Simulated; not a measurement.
**HfTaN2: equation of state with LDA**

The system is HfTaN2.

```xyz
4
Lattice="1.5863 0.9159 5.1344 -1.5863 0.9159 5.1344 0.0000 -1.8317 5.1344" Properties=species:S:1:pos:R:3 pbc="T T T"
Ta    0.0000    0.0000    7.7016
Hf    0.0000    0.0000    0.0000
N     0.0000    0.0000   11.5478
N     0.0000    0.0000    3.8554
```

The cell comes from a database or a generator and needn't be the stable form of this composition.

```yaml
Program: an electronic-structure code
Task: equation of state
Functional: LDA
Potentials_or_basis: built-in PAW
Cutoff: 420 eV
Density_cutoff: 1680 eV
k_mesh: 10 × 10 × 10
Occupations: fermi-dirac, width 0.05 eV
Spin: no spin polarisation
```

* Equilibrium volume: 10.68 Å³/atom
* Bulk modulus at fixed shape and positions: 338 GPa
* Pressure derivative of the bulk modulus: 4.4

Energy against volume, from the lowest point:
| volume (Å³/atom) | energy (meV/atom) |
| --- | --- |
| 10.518 | 2.40 |
| 10.742 | 0.00 |
| 10.965 | 7.21 |
| 11.189 | 23.00 |
| 11.413 | 46.42 |
| 11.637 | 76.72 |
| 11.861 | 113.13 |


Caveat: the cell was scaled at fixed shape and fractional positions, which overstates the stiffness of a crystal with free parameters, most of all of layers and chains. Spin-orbit coupling is left out, which matters for the levels of Hf, Ta.

Time and hardware: a run of the LDA equation of state behind this (4 atoms in its input) needed 37 s on 2 threads of Intel Xeon Platinum 8259CL (Skylake/Cascade Lake). The host was shared, and the program was a development build.
